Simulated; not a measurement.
# NbAs2 (C2/m): from the first guess to the electronic structure, part 3 of 4

What volume does NbAs2 (C2/m) take, and is it a metal or an insulator at this level? The pressure is brought towards zero step by step, and the electronic structure follows.

DFT r²SCAN, scalar-relativistic, plane waves, PAW (the target; the first runs use scalar-relativistic PBE). Earlier steps stand in the parts before.

**4. Next volume: 18.240 Å³/atom, shape and atoms relaxed**

File input.yaml:

```yaml
crystal:
  lattice:
    - [4.6856839039, -1.7104049829, -0.0098965943]
    - [4.6856839039, 1.7104049829, -0.0098965943]
    - [-3.8466721313, 0.0, 6.8356736486]
  atoms:
    - { symbol: Nb, position: [0.1572445954, 0.1572445954, 0.1965580546] }
    - { symbol: Nb, position: [0.8427554046, 0.8427554046, 0.8034419454] }
    - { symbol: As, position: [0.4051575935, 0.4051575935, 0.1044414742] }
    - { symbol: As, position: [0.5948424065, 0.5948424065, 0.8955585258] }
    - { symbol: As, position: [0.8592826069, 0.8592826069, 0.4712838749] }
    - { symbol: As, position: [0.1407173931, 0.1407173931, 0.5287161251] }
basis:
  ecutwfc: 500
  ecutrho_ratio: 4
kpoints:
  mp_grid: { grid: [10, 10, 4] }
hamiltonian:
  xc: r2scan
scf:
  occupations: { method: gaussian, width: 0.05 }
output:
  forces: true
  stress: true
  eigenvalues: true
relax:
  f_tol: 0.01
  max_steps: 40
  cell: { stress_tol: 0.1, fix: [volume] }
```

Run with:

```sh
> dft run input.yaml --threads 4 --pin off --max-ram 7168MiB --backend cpu --events-out ev --progress --plain --runs-dir out
```

The log of the run:

```text
Warning: RAYON_NUM_THREADS=4 ignored (pool sized by the plan → 4); use --threads N
Engine: dft, aarch64-unknown-linux-gnu
Pseudopotentials: kind: paw
Pseudopotential: Nb, paw, valence charge 13, recommended cutoff 500 eV (meta_gga), Nb.paw
Pseudopotential: As, paw, valence charge 15, recommended cutoff 500 eV (meta_gga), As.paw
Functional definition: r2SCAN
  parameter k0 = 0.174
  parameter k1 = 0.065
  parameter a1 = 4.9479
  exchange = r2scan_x(k0 = k0, k1 = k1, a1 = a1)
  correlation = r2scan_c
Crystal: 6 atoms, lattice volume = 109.438 Å³
Basis set: ecut = 500 eV, 2759 PW (Γ), exchange–correlation on 160×160×240 points (64 copies of the dense FFT grid, shifted against one another)
Bands: 52, of which v1, the nominal top of the filled ones, is band 43 counted from 1 (42 counted from 0)
Symmetry: 4 space group operations
Space group: C2/m (ITA 12), of the structure as read, at distance tolerance 4.8e-5 Å
k-points: 117 of 400
Non-local potential: Nb, projectors of the file, l = 0: 3, l = 1: 2, l = 2: 2, l = 3: 1
Non-local potential: As, projectors of the file, l = 0: 2, l = 1: 2, l = 2: 3, l = 3: 1
PAW form: soft (Blöchl's): semilocal exchange-correlation on the pseudo side does not see the compensation charge
PAW frozen core: Nb, regenerated for the run's functional (the file was generated under x = pbe(κ = 0.804, μ = 0.2195149727645171), c = pbe(β = 0.06672455060314922))
PAW frozen core: As, regenerated for the run's functional (the file was generated under x = pbe(κ = 0.804, μ = 0.2195149727645171), c = pbe(β = 0.06672455060314922))
PAW one-centre angular grid: Nb, 590 points (default); XC on 160 Gauss nodes
PAW one-centre angular grid: As, 590 points (default); XC on 160 Gauss nodes
Initial density: superposition of atomic densities (neutral atoms: chi_scale 0, normalization atom), corrected by the library's trained network
Initial wavefunctions: pseudopotential atomic-orbital guess
Functional: x = r2scan, c = r2scan; τ floored in thin density (d = 2e-4 eV/Å³)
SCF iter   1: F=—  HF=-28589.195796 eV  |F-HF|=—  |Δ(HF+E_count)|=         —  Δρ=1.23e-2  dr2=3.05e-1  dr2_τ=4.27e-2  ethr=1.77e-3  ⟨swp⟩=6.3  Hψ=20890  notcnv=0  defer=13
preconditioner: auto → Kerker (q_TF=auto, 2.621 Å⁻¹)  [metal: Δε(μ)=0.032 eV  Ē_g=8.165 eV  σ=0.050 eV  W_gap=0.34  n_scr=30 (ndim 8)  ℏωp=19.4 eV  f_vac=0.000  D(μ)=0.49/eV (n_scr^D=0)]
SCF iter   2: F=—  HF=-28589.222047 eV  |F-HF|=—  |Δ(HF+E_count)|=   2.63e-2  Δρ=5.06e-3  dr2=2.26e-2  dr2_τ=7.02e-3  ethr=3.55e-4  ⟨swp⟩=2.5  Hψ=10348  notcnv=0  defer=334
SCF iter   3: F=—  HF=-28589.228048 eV  |F-HF|=—  |Δ(HF+E_count)|=   6.00e-3  Δρ=2.58e-3  dr2=4.80e-3  dr2_τ=1.77e-4  ethr=2.62e-5  ⟨swp⟩=2.6  Hψ=9316  notcnv=0  defer=334
SCF iter   4: F=—  HF=-28589.230350 eV  |F-HF|=—  |Δ(HF+E_count)|=   2.30e-3  Δρ=7.31e-4  dr2=5.70e-4  dr2_τ=2.51e-5  ethr=5.58e-6  ⟨swp⟩=2.0  Hψ=7342  notcnv=0  defer=334
SCF iter   5: F=—  HF=-28589.230534 eV  |F-HF|=—  |Δ(HF+E_count)|=   1.84e-4  Δρ=2.11e-4  dr2=5.77e-5  dr2_τ=1.72e-6  ethr=6.63e-7  ⟨swp⟩=2.0  Hψ=8838  notcnv=0  defer=334
SCF iter   6: F=—  HF=-28589.230548 eV  |F-HF|=—  |Δ(HF+E_count)|=   1.37e-5  Δρ=5.57e-5  dr2=4.22e-6  dr2_τ=1.61e-7  ethr=6.71e-8  ⟨swp⟩=2.0  Hψ=7519  notcnv=0  defer=334
SCF iter   7: F=—  HF=-28589.230550 eV  |F-HF|=—  |Δ(HF+E_count)|=   2.15e-6  Δρ=1.20e-5  dr2=2.79e-7  dr2_τ=5.44e-9  ethr=4.90e-9  ⟨swp⟩=2.0  Hψ=8128  notcnv=0  defer=334
SCF iter   8: F=-28589.230550 eV  HF=-28589.230550 eV  |F-HF|=3.58e-8  |Δ(HF+E_count)|=   9.00e-8  Δρ=4.04e-6  dr2=2.18e-8  dr2_τ=8.93e-10  ethr=1.16e-10  ⟨swp⟩=9.1  Hψ=23250  notcnv=0
SCF 1 converged in 8 iterations: F = -28589.230550 eV  dr2 = 2.18e-8
relax step   1: F+E_penalty+E_count = -28589.23054990 eV  Δ(F+E_penalty+E_count) = +0.000e0 eV  max|allowed force component| = 3.473e-2 eV/Å  Δτ_max = 0.0000 Å  P = -0.071 GPa  Ω = 109.438 Å³  fix = [volume]  reactions: volume -0.071 GPa  (8 SCF iters, dr2 threshold 1.00e-7 eV, accepted)
Initial density: handed on by an earlier stage of this run
Initial wavefunctions: those handed on with the density
iter 1 solved again at ethr=4.01e-7 eV; its pass at ethr=3.10e-3 eV (dr2=3.45e-4 eV) is discarded
SCF iter   1: F=—  HF=-28589.228335 eV  |F-HF|=—  |Δ(HF+E_count)|=         —  Δρ=6.13e-4  dr2=3.61e-4  dr2_τ=1.48e-3  ethr=4.01e-7  ⟨swp⟩=2.9  Hψ=26658  notcnv=0
preconditioner: auto → Kerker (q_TF=auto, 2.621 Å⁻¹)  [metal: Δε(μ)=0.037 eV  Ē_g=8.050 eV  σ=0.050 eV  W_gap=0.40  n_scr=30 (ndim 8)  ℏωp=19.4 eV  f_vac=0.000  D(μ)=0.44/eV (n_scr^D=0)]
SCF iter   2: F=—  HF=-28589.229547 eV  |F-HF|=—  |Δ(HF+E_count)|=   1.21e-3  Δρ=3.97e-4  dr2=1.54e-4  dr2_τ=2.87e-6  ethr=4.01e-7  ⟨swp⟩=2.0  Hψ=11117  notcnv=0
SCF iter   3: F=—  HF=-28589.229553 eV  |F-HF|=—  |Δ(HF+E_count)|=   5.43e-6  Δρ=7.63e-5  dr2=8.66e-6  dr2_τ=1.73e-6  ethr=1.80e-7  ⟨swp⟩=2.3  Hψ=8159  notcnv=0
SCF iter   4: F=—  HF=-28589.229537 eV  |F-HF|=—  |Δ(HF+E_count)|=   1.54e-5  Δρ=3.72e-5  dr2=1.59e-6  dr2_τ=5.66e-8  ethr=1.01e-8  ⟨swp⟩=2.1  Hψ=7817  notcnv=0
SCF iter   5: F=—  HF=-28589.229538 eV  |F-HF|=—  |Δ(HF+E_count)|=   5.69e-7  Δρ=1.35e-5  dr2=3.48e-7  dr2_τ=2.82e-8  ethr=1.85e-9  ⟨swp⟩=2.0  Hψ=9713  notcnv=0
SCF iter   6: F=-28589.229538 eV  HF=-28589.229538 eV  |F-HF|=1.34e-8  |Δ(HF+E_count)|=   2.30e-8  Δρ=4.92e-6  dr2=4.32e-8  dr2_τ=9.87e-10  ethr=8.77e-11  ⟨swp⟩=2.8  Hψ=21633  notcnv=0
SCF 2 converged in 6 iterations: F = -28589.229538 eV  dr2 = 4.32e-8
relax step   2: F+E_penalty+E_count = -28589.22953776 eV  Δ(F+E_penalty+E_count) = +1.012e-3 eV  max|allowed force component| = 6.793e-2 eV/Å  Δτ_max = 0.0124 Å  P = -0.351 GPa  Ω = 109.438 Å³  energy of the carried Pulay correction = -4.920e-18 eV  fix = [volume]  (6 SCF iters, dr2 threshold 7.54e-8 eV, rejected (line search))
iter 1 solved again at ethr=2.03e-7 eV; its pass at ethr=3.10e-3 eV (dr2=1.75e-4 eV) is discarded
SCF iter   1: F=—  HF=-28589.230232 eV  |F-HF|=—  |Δ(HF+E_count)|=         —  Δρ=4.24e-4  dr2=1.84e-4  dr2_τ=6.89e-4  ethr=2.03e-7  ⟨swp⟩=3.0  Hψ=26371  notcnv=0
preconditioner: auto → Kerker (q_TF=auto, 2.621 Å⁻¹)  [metal: Δε(μ)=0.031 eV  Ē_g=8.058 eV  σ=0.050 eV  W_gap=0.31  n_scr=30 (ndim 8)  ℏωp=19.4 eV  f_vac=0.000  D(μ)=0.37/eV (n_scr^D=0)]
SCF iter   2: F=—  HF=-28589.230816 eV  |F-HF|=—  |Δ(HF+E_count)|=   5.83e-4  Δρ=2.73e-4  dr2=7.76e-5  dr2_τ=1.43e-6  ethr=2.03e-7  ⟨swp⟩=2.0  Hψ=11117  notcnv=0
SCF iter   3: F=—  HF=-28589.230818 eV  |F-HF|=—  |Δ(HF+E_count)|=   2.67e-6  Δρ=5.54e-5  dr2=4.83e-6  dr2_τ=9.98e-7  ethr=9.03e-8  ⟨swp⟩=2.2  Hψ=7934  notcnv=0
SCF iter   4: F=—  HF=-28589.230801 eV  |F-HF|=—  |Δ(HF+E_count)|=   1.75e-5  Δρ=2.66e-5  dr2=7.88e-7  dr2_τ=3.82e-8  ethr=5.62e-9  ⟨swp⟩=2.0  Hψ=9316  notcnv=0
SCF iter   5: F=—  HF=-28589.230801 eV  |F-HF|=—  |Δ(HF+E_count)|=   2.33e-7  Δρ=1.13e-5  dr2=2.14e-7  dr2_τ=7.75e-9  ethr=9.17e-10  ⟨swp⟩=2.0  Hψ=9704  notcnv=0
SCF iter   6: F=—  HF=-28589.230801 eV  |F-HF|=—  |Δ(HF+E_count)|=   1.59e-8  Δρ=3.45e-6  dr2=2.05e-8  dr2_τ=1.02e-9  ethr=2.49e-10  ⟨swp⟩=2.0  Hψ=9712  notcnv=0
SCF iter   7: F=—  HF=-28589.230801 eV  |F-HF|=—  |Δ(HF+E_count)|=  2.55e-10  Δρ=1.59e-6  dr2=4.22e-9  dr2_τ=1.69e-10  ethr=2.38e-11  ⟨swp⟩=2.0  Hψ=9712  notcnv=0
SCF iter   8: F=—  HF=-28589.230801 eV  |F-HF|=—  |Δ(HF+E_count)|=  7.93e-10  Δρ=4.41e-7  dr2=5.64e-10  dr2_τ=1.03e-11  ethr=4.90e-12  ⟨swp⟩=2.0  Hψ=10882  notcnv=0
SCF iter   9: F=-28589.230801 eV  HF=-28589.230801 eV  |F-HF|=1.09e-10  |Δ(HF+E_count)|=  5.82e-11  Δρ=2.60e-7  dr2=1.12e-10  dr2_τ=5.88e-12  ethr=1.00e-12  ⟨swp⟩=4.0  Hψ=18401  notcnv=0
SCF 3 converged in 9 iterations: F = -28589.230801 eV  dr2 = 1.12e-10
relax step   3: F+E_penalty+E_count = -28589.23080103 eV  Δ(F+E_penalty+E_count) = -2.511e-4 eV  max|allowed force component| = 2.630e-3 eV/Å  Δτ_max = 0.0041 Å  P = -0.159 GPa  Ω = 109.438 Å³  energy of the carried Pulay correction = +7.184e-16 eV  fix = [volume]  reactions: volume -0.159 GPa  (9 SCF iters, accepted)
Initial wavefunctions: pseudopotential atomic-orbital guess (no wavefunctions were taken with the density)
iter 1 solved again at ethr=7.88e-8 eV; its pass at ethr=3.10e-3 eV (dr2=6.78e-5 eV) is discarded
SCF iter   1: F=—  HF=-28589.230814 eV  |F-HF|=—  |Δ(HF+E_count)|=         —  Δρ=4.56e-6  dr2=1.07e-9  dr2_τ=3.01e-9  ethr=7.88e-8  ⟨swp⟩=3.9  Hψ=38676  notcnv=0
eigensolver tolerance schedule: the retry pair's looser diagonalisation over-reported the residual by 63318.94 of it (diagonalisation noise at an unbounded share of the residual, at the tolerance the schedule requests for it); recorded, not acted on — ethr = c·dr2/N_el stays at c = 1.0e-1
preconditioner: auto → Kerker (q_TF=auto, 2.621 Å⁻¹)  [metal: Δε(μ)=0.029 eV  Ē_g=8.059 eV  σ=0.050 eV  W_gap=0.29  n_scr=30 (ndim 8)  ℏωp=19.4 eV  f_vac=0.000  D(μ)=0.37/eV (n_scr^D=0)]
SCF iter   2: F=—  HF=-28589.230799 eV  |F-HF|=—  |Δ(HF+E_count)|=   1.49e-5  Δρ=2.32e-6  dr2=3.13e-10  dr2_τ=1.16e-9  ethr=1.24e-12  ⟨swp⟩=3.9  Hψ=13317  notcnv=0
SCF iter   3: F=-28589.230799 eV  HF=-28589.230799 eV  |F-HF|=9.27e-9  |Δ(HF+E_count)|=   3.91e-8  Δρ=1.03e-6  dr2=8.26e-11  dr2_τ=2.23e-10  ethr=1.00e-12  ⟨swp⟩=5.5  Hψ=20558  notcnv=0
SCF 4 converged in 3 iterations: F = -28589.230799 eV  dr2 = 8.26e-11
relax step   4: F+E_penalty+E_count = -28589.23079917 eV  Δ(F+E_penalty+E_count) = +1.864e-6 eV  max|allowed force component| = 2.632e-3 eV/Å  Δτ_max = 0.0000 Å  P = -0.159 GPa  Ω = 109.438 Å³  fix = [volume]  reactions: volume -0.159 GPa  stress off target by 1.11e-2 GPa on what of the cell is left free  SCF on the basis re-selected at this cell (its energy is not comparable with the rows above)  (3 SCF iters)
basis re-selected at this cell: Δ(F+E_penalty+E_count) = +1.864e-6 eV, ΔP = -0.000 GPa vs the last step (what re-selecting the basis moved, of the pressure what is left beyond the Pulay correction that the steps carried, after the strain that the cell walked since its last selection, with what the two solves' SCF thresholds leave and, on support functions, any second-order correction that the steps lacked; it is no measure of the basis error at this ecutwfc). This SCF's stress stands 1.11e-2 GPa from its target on what of the cell is left free (relax.cell.stress_tol is 1.00e-1 GPa) and its largest allowed force component is 2.63e-3 eV/Å (relax.f_tol is 1.00e-2 eV/Å): within both
SCF converged after 3 iterations
Free energy (F): -28589.230799 eV
Harris-Foulkes:  -28589.230799 eV  (|F-HF|=9.27e-9)
Internal energy: -28589.230341 eV  (E = F + TS)
E sigma→0 (E₀):  -28589.230570 eV
Entropy (-TS):   -0.000458 eV (-0.076 meV/atom)
Fermi energy:    14.339117 eV
--- Per-component energies (eV) ---
  E_band       = -983.965423
  E_kinetic    = 1201.972688
  E_local      = -7440.509590  (includes V_loc(G=0)·N_el)
  E_nonlocal   = -2441.517470
  E_hartree    = 3900.245311
  E_xc         = -638.839725
  E_vxc        = -813.934416  (∫ρ·V_xc dr)
  E_paw        = -13572.131438  (= ΣΔE_a)
  E_vpaw       = 662.605406  (= ΣTr[D̂ρ^β])
  E_aug_tail   = -0.000015  (compensation charges beyond the density's cutoff)
  E_vtau       = 46.927337  (kinetic-family band-sum trace: ∫τ·v_τ [+ j·A + Jᵃ·Aᵃ] dr)
  E_ewald      = -9592.235609
  E_core_change = -6.214492  (= ΣΔE_core)
  E_smearing   = -0.000458  (= −TS)
  E_closure    = -0.000000  (closes the sum)
  Σ components = -28589.230799   (vs F -28589.230799, Δ=0.00e0)
--- Forces (eV/Å), atoms counted from 1 ---
  atom   1  Nb     0.00089523     0.00000000     0.00008585
  atom   2  Nb    -0.00089523    -0.00000000    -0.00008585
  atom   3  As     0.00025838     0.00000000     0.00038061
  atom   4  As    -0.00025838    -0.00000000    -0.00038061
  atom   5  As     0.00263220     0.00000000     0.00002495
  atom   6  As    -0.00263220    -0.00000000    -0.00002495
  max |Σ_I F_I| component: 0.00e0 eV/Å
--- Stress (GPa, compression-positive) ---
       -0.169231      -0.000000      -0.002893
       -0.000000      -0.150762      -0.000000
       -0.002893      -0.000000      -0.156293
  P = ⅓ Tr σ = -0.1588 GPa (-1.588 kbar)
--- Band table (eV; the first three rows and the last of 117) ---
  k-point 0: bands = ["-42.5586", "-42.5286", "-22.0851", "-22.0208", "-22.0159", "-21.9996", "-21.9690", "-21.9348", "-21.9198", "-21.9197", "-21.9128", "-21.8891", "-21.7412", "-21.7279", "-21.7243", "-21.7204", "-21.7108", "-21.6990", "-21.6982", "-21.6974", "-21.6901", "-21.6751", "-18.0804", "-17.9495", "-17.9211", "-17.8507", "-17.8208", "-17.7475", "-0.0080", "1.9049", "3.8521", "5.4746", "8.1695", "9.0739", "9.4606", "11.5765", "12.2271", "12.3843", "12.4251", "12.5093", "13.1846", "13.3240", "14.0326", "15.1666", "15.6675", "16.1963", "17.2390", "17.5199", "17.9294", "18.1999", "19.1025", "19.5699"]
  k-point 1: bands = ["-42.5584", "-42.5288", "-22.0850", "-22.0208", "-22.0159", "-21.9997", "-21.9690", "-21.9348", "-21.9199", "-21.9198", "-21.9128", "-21.8890", "-21.7411", "-21.7279", "-21.7243", "-21.7204", "-21.7108", "-21.6990", "-21.6982", "-21.6973", "-21.6901", "-21.6751", "-18.0709", "-17.9548", "-17.9193", "-17.8521", "-17.8194", "-17.7539", "0.1580", "1.5378", "4.0149", "5.4866", "8.3456", "9.3073", "9.4984", "11.5312", "11.7100", "12.0858", "12.5867", "12.6047", "13.3780", "13.3975", "13.6306", "15.2131", "15.8967", "15.9884", "17.1965", "17.2715", "17.9285", "18.2454", "19.1295", "19.5604"]
  k-point 2: bands = ["-42.5582", "-42.5290", "-22.0850", "-22.0208", "-22.0159", "-21.9998", "-21.9690", "-21.9348", "-21.9199", "-21.9198", "-21.9128", "-21.8890", "-21.7411", "-21.7279", "-21.7243", "-21.7204", "-21.7108", "-21.6990", "-21.6982", "-21.6973", "-21.6901", "-21.6752", "-18.0603", "-17.9609", "-17.9175", "-17.8534", "-17.8181", "-17.7604", "0.4381", "1.0948", "4.1351", "5.4944", "8.6932", "9.1471", "10.0007", "10.7162", "12.0785", "12.1548", "12.2983", "12.4576", "12.9667", "13.7522", "14.0644", "14.2916", "16.3706", "16.6420", "16.6760", "17.1706", "17.5922", "18.1947", "19.2170", "19.3125"]
  k-point 116: bands = ["-42.5581", "-42.5288", "-22.0940", "-22.0582", "-21.9885", "-21.9775", "-21.9577", "-21.9506", "-21.9243", "-21.9158", "-21.9017", "-21.8972", "-21.7376", "-21.7304", "-21.7242", "-21.7215", "-21.7088", "-21.7026", "-21.6996", "-21.6989", "-21.6849", "-21.6741", "-18.0782", "-17.9750", "-17.9150", "-17.8547", "-17.8213", "-17.7491", "1.7125", "1.7151", "2.9170", "3.1824", "8.5063", "8.7042", "11.8361", "12.2693", "12.2853", "12.4216", "12.6084", "13.3300", "13.5013", "13.6348", "14.3394", "14.8857", "15.5952", "15.8566", "16.3344", "17.4134", "17.4659", "17.5041", "18.2401", "18.9005"]
--- Relaxed structure (3 steps of the walk, 2 accepted, 1 SCFs on fresh bases) ---
  F+E_penalty+E_count = -28589.23079917 eV   max|allowed force component| = 2.632e-3 eV/Å   (the final SCF, on the basis selected at the relaxed cell)
  cell:  # Å, volume = 109.4377 Å³
    - [4.687849264868518, -1.7093486318573288, -0.008703513161399215]
    - [4.687849264868518, 1.7093486318573288, -0.008703513161399215]
    - [-3.8467090776576893, 3.13087763292607e-19, 6.835754629841636]
  atoms:
    - { symbol: Nb, position: [0.1573016223510063, 0.1573016223510063, 0.19652248114369708] }
    - { symbol: Nb, position: [0.8426983776489937, 0.8426983776489937, 0.803477518856303] }
    - { symbol: As, position: [0.4052104905942443, 0.4052104905942443, 0.10499783295095086] }
    - { symbol: As, position: [0.5947895094057558, 0.5947895094057558, 0.8950021670490492] }
    - { symbol: As, position: [0.8593956281989918, 0.8593956281989918, 0.47136574747620774] }
    - { symbol: As, position: [0.1406043718010082, 0.1406043718010082, 0.5286342525237924] }
```

Wall time 79 s (4 threads of Arm Neoverse V1, shared host); peak memory 1.3 GiB.

Relaxation path:

| step | energy from step 1 (meV/atom) | largest force component (eV/Å) | pressure (GPa) | volume (Å³/atom) |
| --- | --- | --- | --- | --- |
| 1 | 0.0 | 0.035 | -0.07 | 18.240 |
| 2 | 0.2 | 0.068 | -0.35 | 18.240 |
| 3 | 0.0 | 0.003 | -0.16 | 18.240 |
| 4 | 0.0 | 0.003 | -0.16 | 18.240 |

Step 1 is the start. Step 2 was tried and not accepted. Step 4 repeats the geometry before it on a plane-wave basis chosen anew for the final cell, which leaves the energy as it was.

Result: volume 18.240 Å³/atom, pressure -0.16 GPa, no gap.

**5. Next volume: 18.218 Å³/atom, shape and atoms relaxed**

File input.yaml:

```yaml
crystal:
  lattice:
    - [4.6859797777, -1.7086669535, -0.0087000423]
    - [4.6859797777, 1.7086669535, -0.0087000423]
    - [-3.8451750323, 0.0, 6.8330285705]
  atoms:
    - { symbol: Nb, position: [0.1573016224, 0.1573016224, 0.1965224811] }
    - { symbol: Nb, position: [0.8426983776, 0.8426983776, 0.8034775189] }
    - { symbol: As, position: [0.4052104906, 0.4052104906, 0.104997833] }
    - { symbol: As, position: [0.5947895094, 0.5947895094, 0.895002167] }
    - { symbol: As, position: [0.8593956282, 0.8593956282, 0.4713657475] }
    - { symbol: As, position: [0.1406043718, 0.1406043718, 0.5286342525] }
basis:
  ecutwfc: 500
  ecutrho_ratio: 4
kpoints:
  mp_grid: { grid: [10, 10, 4] }
hamiltonian:
  xc: r2scan
scf:
  occupations: { method: gaussian, width: 0.05 }
output:
  forces: true
  stress: true
  eigenvalues: true
relax:
  f_tol: 0.01
  max_steps: 40
  cell: { stress_tol: 0.1, fix: [volume] }
```

Run with:

```sh
> dft run input.yaml --threads 4 --pin off --max-ram 7168MiB --backend cpu --events-out ev --progress --plain --runs-dir out
```

The log of the run, shortened:

```text
Warning: RAYON_NUM_THREADS=4 ignored (pool sized by the plan → 4); use --threads N
[...]
[... 4 set-up lines as earlier in the session ...]
[...]
Crystal: 6 atoms, lattice volume = 109.307 Å³
[...]
    - [-3.8451750323, 0.0, 6.8330285705]
  atoms:
    - { symbol: Nb, position: [0.1573016224, 0.1573016224, 0.19652248110000003] }
    - { symbol: Nb, position: [0.8426983776, 0.8426983776, 0.8034775189] }
    - { symbol: As, position: [0.40521049060000003, 0.40521049060000003, 0.10499783300000003] }
    - { symbol: As, position: [0.5947895094, 0.5947895094, 0.8950021670000001] }
    - { symbol: As, position: [0.8593956281999999, 0.8593956281999999, 0.4713657475] }
    - { symbol: As, position: [0.1406043718, 0.1406043718, 0.5286342525] }
```

Wall time 42 s (4 threads of Arm Neoverse V1, shared host); peak memory 1.2 GiB.

Relaxation path:

| step | energy from step 1 (meV/atom) | largest force component (eV/Å) | pressure (GPa) | volume (Å³/atom) |
| --- | --- | --- | --- | --- |
| 1 | 0.0 | 0.006 | 0.01 | 18.218 |
| 2 | 0.0 | 0.006 | 0.01 | 18.218 |

Step 1 is the start. Step 2 repeats the geometry before it on a plane-wave basis chosen anew for the final cell, which leaves the energy as it was. The run keeps the 4 symmetry operations that it found, so it can't reach a distortion that breaks them.

Read off: volume 18.218 Å³/atom, pressure 0.01 GPa, metallic.

**6. The way to zero pressure**

| step | level | mesh | relaxed | volume (Å³/atom) | pressure (GPa) |
| --- | --- | --- | --- | --- | --- |
| 2 | PBE | 6×6×4 | all | 18.389 | -0.03 |
| 3 | r²SCAN | 10×10×4 | shape, atoms | 18.389 | -1.22 |
| 4 | r²SCAN | 10×10×4 | shape, atoms | 18.240 | -0.16 |
| 5 | r²SCAN | 10×10×4 | shape, atoms | 18.218 | 0.01 |

(Continued in part 4 of 4.)
